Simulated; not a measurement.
# GaH₂ (doublet): PBE, r2SCAN, PBE0, B3LYP, r2SCANh over vertical spin and charge gaps and displaced geometries, aug-cc-pVDZ

How well do these functionals follow the top wave-function level for GaH₂ (doublet) over vertical spin and charge gaps and displaced geometries?

Method: aug-cc-pVDZ, all electrons in the functionals; program: unnamed code, Gaussian basis.

To be run: PBE, r2SCAN, PBE0, B3LYP, r2SCANh, at charge 0, doublet; charge -1, singlet; charge -1, triplet; charge 0, quartet; charge 1, singlet; charge 1, triplet; displaced geometry v1; displaced geometry v2 (not every functional at every point).

33 further runs of the same task are left out: 6 for a known fault of the program, 11 that didn't finish, 16 set aside as unsound or not needed.

### Step 1. The system

The geometry is a PBE0/def2-TZVP stationary point (not a proven minimum). No spin-orbit coupling is included. The filled d shell of Ga may be among the frozen orbitals whatever the setting's name suggests; the logs give the count.

3 atoms, charge 0, spin multiplicity 2.

Atoms are counted from 1 here; the program's logs count them from 0.

Bond lengths: Ga1–H2 1.593 Å, Ga1–H3 1.593 Å. Angles: H2–Ga1–H3 120.5°.

Coordinates:

```
Ga    0.0000   -0.0222    0.0000
H     0.0000    0.7688   -1.3831
H     0.0000    0.7688    1.3831
```

No dispersion term is added. B3LYP takes the VWN-RPA correlation.

The geometry shown and the zero of energy belong to the point charge 0, doublet. The yardstick, FCI, and other wave-function levels (R restricted, U unrestricted, valence and pair active spaces) come from earlier runs.

### Step 2. PBE, charge 0, doublet

Contents of in.yaml:

```yaml
crystal:
  periodic: [false, false, false]
  atoms:
    - {symbol: Ga, position_ang: [0.000000, -0.022229, 0.000000]}
    - {symbol: H, position_ang: [0.000000, 0.768845, -1.383112]}
    - {symbol: H, position_ang: [0.000000, 0.768845, 1.383112]}
basis:
  gaussian: {orbitals: aug-cc-pVDZ}
magnetization: {spin_polarized: true, initial_magnetization: 1}
hamiltonian: {xc: {name: PBE}}
output: {orbitals: {seedname: orbitals}}
```

Started as:

```bash
$ dft run in.yaml --threads 1 --pin off --events-out ev --progress --plain --max-ram 2393MiB
```

The log of the run:

```text
Functional definition: PBE
  name "PBE"
  cite "Perdew, Burke & Ernzerhof, Phys. Rev. Lett. 77, 3865 (1996) doi:10.1103/PhysRevLett.77.3865"
  parent pbe
  parameter kappa = 0.804
  parameter beta = 0.06672455060314922
  exchange = pbe_x(kappa = kappa, mu = beta*pi^2/3)
  correlation = pbe_c(beta = beta)
570 factors; their error is unknown
mean field evaluation 1: about -52398.6382 eV, gradient 1.2e1 eV
mean field evaluation 2: about -52399.0238 eV, gradient 9.2e0 eV
mean field evaluation 4: about -52399.7267 eV, gradient 1.9e-1 eV
mean field evaluation 8: about -52399.7226 eV, gradient 8.8e-4 eV
mean field -52399.72259260 eV, -1925.6542874705 hartree, gradient 2.4e-5 eV, S^2 0.751352; 0 other end points of the search recorded, 0 dependent functions left out
reference -52399.72265149 eV, -1925.6542896346 hartree; 17, 16 occupied and 37, 38 virtual orbitals, 570 factors
Total energy: -52399.72265149 eV, -1925.6542896346 hartree
```

Wall time 1.3 s (1 thread of Arm Neoverse V1, shared host).

From the report: ⟨S²⟩ of the determinant 0.751 (pure doublet: 0.75).

### Step 3. PBE, charge -1, singlet

in.yaml: that of step 2 with these lines changed.

```diff
@@ -8,3 +8,4 @@
   gaussian: {orbitals: aug-cc-pVDZ}
-magnetization: {spin_polarized: true, initial_magnetization: 1}
+total_charge: -1
+magnetization: {spin_polarized: true, initial_magnetization: 0}
 hamiltonian: {xc: {name: PBE}}
```

The command is unchanged.

The log of the run (excerpt; [...] marks lines left out):

```text
Functional definition: PBE
  name "PBE"
  cite "Perdew, Burke & Ernzerhof, Phys. Rev. Lett. 77, 3865 (1996) doi:10.1103/PhysRevLett.77.3865"
  parent pbe
[...]
570 factors; their error is unknown
[...]
mean field -52400.48741873 eV, -1925.6823943124 hartree, gradient 9.6e-6 eV, S^2 0.137406; 17 other end points of the search recorded, 0 dependent functions left out
reference -52400.48746156 eV, -1925.6823958861 hartree; 17, 17 occupied and 37, 37 virtual orbitals, 570 factors
Total energy: -52400.48746156 eV, -1925.6823958861 hartree
```

Wall time 12 s (1 thread of Arm Neoverse V1, shared host).

From the report: ⟨S²⟩ of the determinant 0.137 (pure singlet: 0.00).

From charge 0, doublet: -17.6 kcal/mol.

### Step 4. PBE, charge -1, triplet

in.yaml: that of step 3 with these lines changed.

```diff
@@ -9,3 +9,3 @@
 total_charge: -1
-magnetization: {spin_polarized: true, initial_magnetization: 0}
+magnetization: {spin_polarized: true, initial_magnetization: 2}
 hamiltonian: {xc: {name: PBE}}
```

Launched as before.

The log of the run (excerpt; [...] marks lines left out):

```text
Functional definition: PBE
  name "PBE"
  cite "Perdew, Burke & Ernzerhof, Phys. Rev. Lett. 77, 3865 (1996) doi:10.1103/PhysRevLett.77.3865"
  parent pbe
[...]
570 factors; their error is unknown
[...]
mean field -52400.20541093 eV, -1925.6720307169 hartree, gradient 3.9e-6 eV, S^2 2.001381; 8 other end points of the search recorded, 0 dependent functions left out
reference -52400.20545597 eV, -1925.6720323718 hartree; 18, 16 occupied and 36, 38 virtual orbitals, 570 factors
Total energy: -52400.20545597 eV, -1925.6720323718 hartree
```

Wall time 5.5 s (1 thread of Arm Neoverse V1, shared host).

From the report: ⟨S²⟩ of the determinant 2.001 (pure triplet: 2.00).

From charge 0, doublet: -11.1 kcal/mol.

### Step 5. PBE, charge 0, quartet

in.yaml: that of step 4 with these lines changed.

```diff
@@ -8,4 +8,3 @@
   gaussian: {orbitals: aug-cc-pVDZ}
-total_charge: -1
-magnetization: {spin_polarized: true, initial_magnetization: 2}
+magnetization: {spin_polarized: true, initial_magnetization: 3}
 hamiltonian: {xc: {name: PBE}}
```

Same command.

The log of the run (excerpt; [...] marks lines left out):

```text
Functional definition: PBE
  name "PBE"
  cite "Perdew, Burke & Ernzerhof, Phys. Rev. Lett. 77, 3865 (1996) doi:10.1103/PhysRevLett.77.3865"
  parent pbe
[...]
570 factors; their error is unknown
[...]
mean field -52395.48734304 eV, -1925.4986449200 hartree, gradient 1.5e-5 eV, S^2 3.755809; 0 other end points of the search recorded, 0 dependent functions left out
reference -52395.48742938 eV, -1925.4986480927 hartree; 18, 15 occupied and 36, 39 virtual orbitals, 570 factors
Total energy: -52395.48742938 eV, -1925.4986480927 hartree
```

Run time: 1.4 s. Hardware: 1 thread of Arm Neoverse V1, shared host.

From the report: ⟨S²⟩ of the determinant 3.756 (pure quartet: 3.75).

From charge 0, doublet: +97.7 kcal/mol.

### Step 6. PBE, charge 1, singlet

in.yaml: that of step 5 with these lines changed.

```diff
@@ -8,3 +8,3 @@
   gaussian: {orbitals: aug-cc-pVDZ}
-magnetization: {spin_polarized: true, initial_magnetization: 3}
+total_charge: 1
 hamiltonian: {xc: {name: PBE}}
```

The command is unchanged.

The log of the run (excerpt; [...] marks lines left out):

```text
Functional definition: PBE
  name "PBE"
  cite "Perdew, Burke & Ernzerhof, Phys. Rev. Lett. 77, 3865 (1996) doi:10.1103/PhysRevLett.77.3865"
  parent pbe
[...]
570 factors; their error is unknown
[...]
mean field -52391.75803225 eV, -1925.3615952760 hartree, gradient 4.6e-5 eV, S^2 0.000000; 0 other end points of the search recorded, 0 dependent functions left out
reference -52391.75806031 eV, -1925.3615963072 hartree; 16, 16 occupied and 38, 38 virtual orbitals, 570 factors
Total energy: -52391.75806031 eV, -1925.3615963072 hartree
```

Wall time 0.66 s (1 thread of Arm Neoverse V1, shared host).

From charge 0, doublet: +183.7 kcal/mol.

### Step 7. PBE, charge 1, triplet

in.yaml: that of step 6 with these lines changed.

```diff
@@ -9,2 +9,3 @@
 total_charge: 1
+magnetization: {spin_polarized: true, initial_magnetization: 2}
 hamiltonian: {xc: {name: PBE}}
```

Launched as before.

The log of the run (excerpt; [...] marks lines left out):

```text
Functional definition: PBE
  name "PBE"
  cite "Perdew, Burke & Ernzerhof, Phys. Rev. Lett. 77, 3865 (1996) doi:10.1103/PhysRevLett.77.3865"
  parent pbe
[...]
570 factors; their error is unknown
[...]
mean field -52388.97746561 eV, -1925.2594113370 hartree, gradient 6.0e-6 eV, S^2 2.009821; 0 other end points of the search recorded, 0 dependent functions left out
reference -52388.97749822 eV, -1925.2594125353 hartree; 17, 15 occupied and 37, 39 virtual orbitals, 570 factors
Total energy: -52388.97749822 eV, -1925.2594125353 hartree
```

Run time: 1.4 s. Hardware: 1 thread of Arm Neoverse V1, shared host.

From the report: ⟨S²⟩ of the determinant 2.010 (pure triplet: 2.00).

From charge 0, doublet: +247.8 kcal/mol.

### Step 8. PBE, displaced geometry v1

Contents of in.yaml:

```yaml
crystal:
  periodic: [false, false, false]
  atoms:
    - {symbol: Ga, position_ang: [-0.000650, -0.022609, 0.000912]}
    - {symbol: H, position_ang: [-0.001484, 0.752322, -1.393353]}
    - {symbol: H, position_ang: [0.046480, 0.811632, 1.330258]}
basis:
  gaussian: {orbitals: aug-cc-pVDZ}
magnetization: {spin_polarized: true, initial_magnetization: 1}
hamiltonian: {xc: {name: PBE}}
output: {orbitals: {seedname: orbitals}}
```

Same command.

The log of the run (excerpt; [...] marks lines left out):

```text
Functional definition: PBE
  name "PBE"
  cite "Perdew, Burke & Ernzerhof, Phys. Rev. Lett. 77, 3865 (1996) doi:10.1103/PhysRevLett.77.3865"
  parent pbe
[...]
570 factors; their error is unknown
[...]
mean field -52399.71325748 eV, -1925.6539444110 hartree, gradient 1.6e-5 eV, S^2 0.751333; 0 other end points of the search recorded, 0 dependent functions left out
reference -52399.71331535 eV, -1925.6539465376 hartree; 17, 16 occupied and 37, 38 virtual orbitals, 570 factors
Total energy: -52399.71331535 eV, -1925.6539465376 hartree
```

Run time: 1.5 s. Hardware: 1 thread of Arm Neoverse V1, shared host.

From the report: ⟨S²⟩ of the determinant 0.751 (pure doublet: 0.75).

From charge 0, doublet: +0.2 kcal/mol.

### Step 9. PBE, displaced geometry v2

Contents of in.yaml:

```yaml
crystal:
  periodic: [false, false, false]
  atoms:
    - {symbol: Ga, position_ang: [0.003556, -0.022009, -0.000211]}
    - {symbol: H, position_ang: [-0.161318, 0.777439, -1.371729]}
    - {symbol: H, position_ang: [-0.084697, 0.745015, 1.386315]}
basis:
  gaussian: {orbitals: aug-cc-pVDZ}
magnetization: {spin_polarized: true, initial_magnetization: 1}
hamiltonian: {xc: {name: PBE}}
output: {orbitals: {seedname: orbitals}}
```

Launched as before.

The log of the run (excerpt; [...] marks lines left out):

```text
Functional definition: PBE
  name "PBE"
  cite "Perdew, Burke & Ernzerhof, Phys. Rev. Lett. 77, 3865 (1996) doi:10.1103/PhysRevLett.77.3865"
  parent pbe
[...]
570 factors; their error is unknown
[...]
mean field -52399.72146528 eV, -1925.6542460420 hartree, gradient 1.5e-5 eV, S^2 0.751348; 0 other end points of the search recorded, 0 dependent functions left out
reference -52399.72152400 eV, -1925.6542481999 hartree; 17, 16 occupied and 37, 38 virtual orbitals, 570 factors
Total energy: -52399.72152400 eV, -1925.6542481999 hartree
```

It took 1.5 s on 1 thread of Arm Neoverse V1, shared host.

From the report: ⟨S²⟩ of the determinant 0.751 (pure doublet: 0.75).

From charge 0, doublet: 0.0 kcal/mol.

### Step 10. r2SCAN, charge 0, doublet

Contents of in.yaml:

```yaml
crystal:
  periodic: [false, false, false]
  atoms:
    - {symbol: Ga, position_ang: [0.000000, -0.022229, 0.000000]}
    - {symbol: H, position_ang: [0.000000, 0.768845, -1.383112]}
    - {symbol: H, position_ang: [0.000000, 0.768845, 1.383112]}
basis:
  gaussian: {orbitals: aug-cc-pVDZ}
magnetization: {spin_polarized: true, initial_magnetization: 1}
hamiltonian: {xc: {name: r2SCAN}}
output: {forces: true}
```

Same command.

The log of the run:

```text
Functional definition: r2SCAN
  name "r2SCAN"
  cite "Furness, Kaplan, Ning, Perdew & Sun, J. Phys. Chem. Lett. 11, 8208 (2020) doi:10.1021/acs.jpclett.0c02405"
  cite "Furness, Kaplan, Ning, Perdew & Sun, J. Phys. Chem. Lett. 11, 9248 (2020) doi:10.1021/acs.jpclett.0c03077"
  parent r2scan
  parameter k0 = 0.174
  parameter k1 = 0.065
  parameter a1 = 4.9479
  exchange = r2scan_x(k0 = k0, k1 = k1, a1 = a1)
  correlation = r2scan_c
570 factors; their error is unknown
mean field evaluation 1: about -52406.7282 eV, gradient 9.7e0 eV
mean field evaluation 2: about -52407.1358 eV, gradient 6.5e0 eV
mean field evaluation 4: about -52407.4580 eV, gradient 1.6e-1 eV
mean field evaluation 8: about -52407.4522 eV, gradient 6.4e-3 eV
mean field evaluation 16: about -52407.4522 eV, gradient 1.2e-5 eV
mean field -52407.45224670 eV, -1925.9383470192 hartree, gradient 1.2e-5 eV, S^2 0.753556; 0 other end points of the search recorded, 0 dependent functions left out
the calculation of the forces begins
reference -52407.45226404 eV, -1925.9383476564 hartree; 17, 16 occupied and 37, 38 virtual orbitals, 570 factors
Total energy: -52407.45226404 eV, -1925.9383476564 hartree
Atom 0 at     0.000000    -0.022229     0.000000 Å, force    -0.000000     0.042791    -0.000000 eV/Å
Atom 1 at     0.000000     0.768845    -1.383112 Å, force     0.000000    -0.021396     0.048222 eV/Å
Atom 2 at     0.000000     0.768845     1.383112 Å, force    -0.000000    -0.021396    -0.048222 eV/Å
Dipole moment:     0.000000    -0.048615     0.000000 e Å
```

It took 4.2 s on 1 thread of Arm Neoverse V1, shared host.

From the report: ⟨S²⟩ of the determinant 0.754 (pure doublet: 0.75).

### Step 11. r2SCAN, charge -1, singlet

in.yaml: that of step 10 with these lines changed.

```diff
@@ -8,4 +8,4 @@
   gaussian: {orbitals: aug-cc-pVDZ}
-magnetization: {spin_polarized: true, initial_magnetization: 1}
+total_charge: -1
+magnetization: {spin_polarized: true, initial_magnetization: 0}
 hamiltonian: {xc: {name: r2SCAN}}
-output: {forces: true}
```

Same command.

The log of the run (excerpt; [...] marks lines left out):

```text
Functional definition: r2SCAN
  name "r2SCAN"
  cite "Furness, Kaplan, Ning, Perdew & Sun, J. Phys. Chem. Lett. 11, 8208 (2020) doi:10.1021/acs.jpclett.0c02405"
  cite "Furness, Kaplan, Ning, Perdew & Sun, J. Phys. Chem. Lett. 11, 9248 (2020) doi:10.1021/acs.jpclett.0c03077"
  parent r2scan
[...]
570 factors; their error is unknown
[...]
mean field -52408.15889968 eV, -1925.9643160372 hartree, gradient 1.4e-5 eV, S^2 0.480233; 15 other end points of the search recorded, 0 dependent functions left out
reference -52408.15902335 eV, -1925.9643205819 hartree; 17, 17 occupied and 37, 37 virtual orbitals, 570 factors
Total energy: -52408.15902335 eV, -1925.9643205819 hartree
```

Run time: 24 s. Hardware: 1 thread of Arm Neoverse V1, shared host.

From the report: ⟨S²⟩ of the determinant 0.480 (pure singlet: 0.00).

From charge 0, doublet: -16.3 kcal/mol.

### Step 12. r2SCAN, charge -1, triplet

in.yaml: that of step 11 with these lines changed.

```diff
@@ -9,3 +9,3 @@
 total_charge: -1
-magnetization: {spin_polarized: true, initial_magnetization: 0}
+magnetization: {spin_polarized: true, initial_magnetization: 2}
 hamiltonian: {xc: {name: r2SCAN}}
```

The command is unchanged.

The log of the run (excerpt; [...] marks lines left out):

```text
Functional definition: r2SCAN
  name "r2SCAN"
  cite "Furness, Kaplan, Ning, Perdew & Sun, J. Phys. Chem. Lett. 11, 8208 (2020) doi:10.1021/acs.jpclett.0c02405"
  cite "Furness, Kaplan, Ning, Perdew & Sun, J. Phys. Chem. Lett. 11, 9248 (2020) doi:10.1021/acs.jpclett.0c03077"
  parent r2scan
[...]
570 factors; their error is unknown
[...]
mean field -52407.97615883 eV, -1925.9576004350 hartree, gradient 3.0e-5 eV, S^2 2.003571; 8 other end points of the search recorded, 0 dependent functions left out
reference -52407.97623611 eV, -1925.9576032748 hartree; 18, 16 occupied and 36, 38 virtual orbitals, 570 factors
Total energy: -52407.97623611 eV, -1925.9576032748 hartree
```

Wall time 13 s (1 thread of Arm Neoverse V1, shared host).

From the report: ⟨S²⟩ of the determinant 2.004 (pure triplet: 2.00).

From charge 0, doublet: -12.1 kcal/mol.

### Step 13. r2SCAN, charge 0, quartet

in.yaml: that of step 12 with these lines changed.

```diff
@@ -8,4 +8,3 @@
   gaussian: {orbitals: aug-cc-pVDZ}
-total_charge: -1
-magnetization: {spin_polarized: true, initial_magnetization: 2}
+magnetization: {spin_polarized: true, initial_magnetization: 3}
 hamiltonian: {xc: {name: r2SCAN}}
```

The command is unchanged.

The log of the run (excerpt; [...] marks lines left out):

```text
Functional definition: r2SCAN
  name "r2SCAN"
  cite "Furness, Kaplan, Ning, Perdew & Sun, J. Phys. Chem. Lett. 11, 8208 (2020) doi:10.1021/acs.jpclett.0c02405"
  cite "Furness, Kaplan, Ning, Perdew & Sun, J. Phys. Chem. Lett. 11, 9248 (2020) doi:10.1021/acs.jpclett.0c03077"
  parent r2scan
[...]
570 factors; their error is unknown
[...]
mean field -52403.27641821 eV, -1925.7848881527 hartree, gradient 4.8e-5 eV, S^2 3.763164; 0 other end points of the search recorded, 0 dependent functions left out
reference -52403.27644861 eV, -1925.7848892697 hartree; 18, 15 occupied and 36, 39 virtual orbitals, 570 factors
Total energy: -52403.27644861 eV, -1925.7848892697 hartree
```

It took 2.8 s on 1 thread of Arm Neoverse V1, shared host.

From the report: ⟨S²⟩ of the determinant 3.763 (pure quartet: 3.75).

From charge 0, doublet: +96.3 kcal/mol.

### Step 14. r2SCAN, charge 1, singlet

in.yaml: that of step 13 with these lines changed.

```diff
@@ -8,3 +8,4 @@
   gaussian: {orbitals: aug-cc-pVDZ}
-magnetization: {spin_polarized: true, initial_magnetization: 3}
+total_charge: 1
 hamiltonian: {xc: {name: r2SCAN}}
+output: {forces: true}
```

Same command.

The log of the run (excerpt; [...] marks lines left out):

```text
Functional definition: r2SCAN
  name "r2SCAN"
  cite "Furness, Kaplan, Ning, Perdew & Sun, J. Phys. Chem. Lett. 11, 8208 (2020) doi:10.1021/acs.jpclett.0c02405"
  cite "Furness, Kaplan, Ning, Perdew & Sun, J. Phys. Chem. Lett. 11, 9248 (2020) doi:10.1021/acs.jpclett.0c03077"
  parent r2scan
[...]
570 factors; their error is unknown
[...]
reference -52399.30728156 eV, -1925.6390250711 hartree; 16, 16 occupied and 38, 38 virtual orbitals, 570 factors
Total energy: -52399.30728156 eV, -1925.6390250711 hartree
Atom 0 at     0.000000    -0.022229     0.000000 Å, force     0.000000     2.530782    -0.000000 eV/Å
Atom 1 at     0.000000     0.768845    -1.383112 Å, force     0.000000    -1.265391    -0.190383 eV/Å
Atom 2 at     0.000000     0.768845     1.383112 Å, force    -0.000000    -1.265391     0.190383 eV/Å
Dipole moment:     0.000000    -0.214355     0.000000 e Å
```

It took 1.8 s on 1 thread of Arm Neoverse V1, shared host.

From charge 0, doublet: +187.8 kcal/mol.

### Step 15. r2SCAN, charge 1, triplet

in.yaml: that of step 14 with these lines changed.

```diff
@@ -9,3 +9,3 @@
 total_charge: 1
+magnetization: {spin_polarized: true, initial_magnetization: 2}
 hamiltonian: {xc: {name: r2SCAN}}
-output: {forces: true}
```

The command is unchanged.

The log of the run (excerpt; [...] marks lines left out):

```text
Functional definition: r2SCAN
  name "r2SCAN"
  cite "Furness, Kaplan, Ning, Perdew & Sun, J. Phys. Chem. Lett. 11, 8208 (2020) doi:10.1021/acs.jpclett.0c02405"
  cite "Furness, Kaplan, Ning, Perdew & Sun, J. Phys. Chem. Lett. 11, 9248 (2020) doi:10.1021/acs.jpclett.0c03077"
  parent r2scan
[...]
570 factors; their error is unknown
[...]
mean field -52396.68015849 eV, -1925.5424800790 hartree, gradient 1.4e-5 eV, S^2 2.022253; 0 other end points of the search recorded, 0 dependent functions left out
reference -52396.68016925 eV, -1925.5424804745 hartree; 17, 15 occupied and 37, 39 virtual orbitals, 570 factors
Total energy: -52396.68016925 eV, -1925.5424804745 hartree
```

It took 3.2 s on 1 thread of Arm Neoverse V1, shared host.

From the report: ⟨S²⟩ of the determinant 2.022 (pure triplet: 2.00).

From charge 0, doublet: +248.4 kcal/mol.

### Step 16. r2SCAN, displaced geometry v1

Contents of in.yaml:

```yaml
crystal:
  periodic: [false, false, false]
  atoms:
    - {symbol: Ga, position_ang: [-0.000650, -0.022609, 0.000912]}
    - {symbol: H, position_ang: [-0.001484, 0.752322, -1.393353]}
    - {symbol: H, position_ang: [0.046480, 0.811632, 1.330258]}
basis:
  gaussian: {orbitals: aug-cc-pVDZ}
magnetization: {spin_polarized: true, initial_magnetization: 1}
hamiltonian: {xc: {name: r2SCAN}}
```

Same command.

The log of the run (excerpt; [...] marks lines left out):

```text
Functional definition: r2SCAN
  name "r2SCAN"
  cite "Furness, Kaplan, Ning, Perdew & Sun, J. Phys. Chem. Lett. 11, 8208 (2020) doi:10.1021/acs.jpclett.0c02405"
  cite "Furness, Kaplan, Ning, Perdew & Sun, J. Phys. Chem. Lett. 11, 9248 (2020) doi:10.1021/acs.jpclett.0c03077"
  parent r2scan
[...]
570 factors; their error is unknown
[...]
mean field -52407.44890747 eV, -1925.9382243047 hartree, gradient 5.7e-5 eV, S^2 0.753476; 0 other end points of the search recorded, 0 dependent functions left out
reference -52407.44892457 eV, -1925.9382249332 hartree; 17, 16 occupied and 37, 38 virtual orbitals, 570 factors
Total energy: -52407.44892457 eV, -1925.9382249332 hartree
```

It took 3.6 s on 1 thread of Arm Neoverse V1, shared host.

From the report: ⟨S²⟩ of the determinant 0.753 (pure doublet: 0.75).

From charge 0, doublet: +0.1 kcal/mol.

### Step 17. r2SCAN, displaced geometry v2

Contents of in.yaml:

```yaml
crystal:
  periodic: [false, false, false]
  atoms:
    - {symbol: Ga, position_ang: [0.003556, -0.022009, -0.000211]}
    - {symbol: H, position_ang: [-0.161318, 0.777439, -1.371729]}
    - {symbol: H, position_ang: [-0.084697, 0.745015, 1.386315]}
basis:
  gaussian: {orbitals: aug-cc-pVDZ}
magnetization: {spin_polarized: true, initial_magnetization: 1}
hamiltonian: {xc: {name: r2SCAN}}
```

Same command.

The log of the run (excerpt; [...] marks lines left out):

```text
Functional definition: r2SCAN
  name "r2SCAN"
  cite "Furness, Kaplan, Ning, Perdew & Sun, J. Phys. Chem. Lett. 11, 8208 (2020) doi:10.1021/acs.jpclett.0c02405"
  cite "Furness, Kaplan, Ning, Perdew & Sun, J. Phys. Chem. Lett. 11, 9248 (2020) doi:10.1021/acs.jpclett.0c03077"
  parent r2scan
[...]
570 factors; their error is unknown
[...]
mean field -52407.45214995 eV, -1925.9383434639 hartree, gradient 6.1e-5 eV, S^2 0.753541; 0 other end points of the search recorded, 0 dependent functions left out
reference -52407.45216725 eV, -1925.9383440996 hartree; 17, 16 occupied and 37, 38 virtual orbitals, 570 factors
Total energy: -52407.45216725 eV, -1925.9383440996 hartree
```

Run time: 3.5 s. Hardware: 1 thread of Arm Neoverse V1, shared host.

From the report: ⟨S²⟩ of the determinant 0.754 (pure doublet: 0.75).

From charge 0, doublet: 0.0 kcal/mol.

(Part 1 of 3 ends here.)
